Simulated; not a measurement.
# TiAu: relativity, spin-orbit coupling and the nucleus, part 2 of 2

Aim: hold the cell of TiAu and change the physics step by step: no relativity; spin-orbit coupling on; inner shells corrected to Dirac's equation.

DFT PBEsol; a Materials Project cell. Earlier steps stand in the parts before.

**5. Inner shells corrected to Dirac's equation, LAPW**

input.yaml

```yaml
crystal:
  lattice:
    - [3.278944, 0.0, 0.0]
    - [0.0, 3.278944, 0.0]
    - [0.0, 0.0, 3.278944]
  atoms:
    - { symbol: Ti, position: [0.5, 0.5, 0.5], spin: 1.0 }
    - { symbol: Au, position: [0.0, 0.0, 0.0] }
magnetization:
  spin_polarized: true
kpoints:
  mp_grid: { grid: [10, 10, 10] }
scf:
  occupations: { method: fermi_dirac, width: 0.03 }
hamiltonian:
  xc: pbesol
  pseudopotentials:
    kind: all_electron
    lapw: { basis_error: 0.0005 }
    dirac_shells: { Ti: ["2p"], Au: ["4p", "4d"] }
output:
  forces: true
  stress: true
  eigenvalues: true
```

The program printed, shortened:

```text
LAPW: plane waves up to 8.238 Å⁻¹, error target 5.0e-4 eV per atom; small_component_spin mean_spin; Ti in spheres of 1.379 Å, 12 of its electrons in bands, Dirac shells [2p]; Au in spheres of 1.461 Å, 43 of its electrons in bands, Dirac shells [2p, 3p, 4p, 3d, 4d]
[...]
Pseudopotentials: kind: all_electron
Pseudopotential: Ti, LAPW, valence charge 12, Koelling and Harmon's equation with Dirac's for 2p, gaussian nucleus
Pseudopotential: Au, LAPW, valence charge 43, Koelling and Harmon's equation with Dirac's for 2p 3p 4p 3d 4d, gaussian nucleus
Functional definition: PBEsol
[...]
Crystal: 2 atoms, lattice volume = 35.253 Å³
Basis set: ecut = 258.5864392566127 eV, 341 PW (Γ), exchange–correlation at level 2
Bands: 34, of which v1, the nominal top of the filled ones, is band 28 counted from 1 (27 counted from 0)
Symmetry: 48 space group operations
[...]
SCF converged after 22 iterations
Magnetization: 1.0252 μB (28.0126 up, 26.9874 down)
Absolute magnetization: 1.0276 μB (∫|ρ↑−ρ↓|)
Spin contamination: 0.0059 ħ² per cell (⟨S²⟩ above its minimum at these occupations)
Per-site moments (μB) at R_I (Å): [(0.7759083128582915, 1.378762188260139), (0.10768438892034027, 1.4608865710123589)]
Free energy (F): -541269.706602 eV
[...]
E sigma→0 (E₀):  -541269.702373 eV
Entropy (-TS):   -0.008458 eV (-4.229 meV/atom)
Fermi energy:    19.108222 eV
[...]
--- Forces (eV/Å), atoms counted from 1 ---
  atom   1  Ti    -0.00000000     0.00000000    -0.00000000
  atom   2  Au    -0.00000000     0.00000000     0.00000000
[...]
--- Stress (GPa, compression-positive) ---
       -6.540813      -0.000000       0.000000
       -0.000000      -6.540813       0.000000
        0.000000       0.000000      -6.540813
  P = ⅓ Tr σ = -6.5408 GPa (-65.408 kbar)
--- Band table (eV; the first three rows and the last of 112) ---
[...]
```

Wall time 86 s (1 thread, shared host).

This run gives: pressure -6.54 GPa; no gap; spin moments Ti1 0.78, Au2 0.11 μB.

**6. Side by side**

```
                                             run  pressure (GPa)  moment Ti1 (μB)  moment Au2 (μB)  Vzz Ti1 (10²¹ V/m²)  Vzz Au2 (10²¹ V/m²)  SCF cycles, all passes
                             no relativity, LAPW            8.69             0.89             0.11                    –                    –                      12
                    spin-orbit coupling on, LAPW           -7.61                –                –                    –                    –                      20
                     spin-orbit coupling on, PAW           -7.65                –                –                -0.03                -0.13                      20
inner shells corrected to Dirac's equation, LAPW           -6.54             0.78             0.11                    –                    –                      22
```

**7. Results**

What follows sums up all 2 parts.

```
                                                  quantity      value
                             pressure, no relativity, LAPW   8.69 GPa
                    pressure, spin-orbit coupling on, LAPW  -7.61 GPa
pressure, inner shells corrected to Dirac's equation, LAPW  -6.54 GPa
```

**Reading.** With spin-orbit coupling, PAW lies -0.04 GPa from LAPW in pressure. The magnetic state is the one reached from the start moments in this cell; it needn't be the ground state.
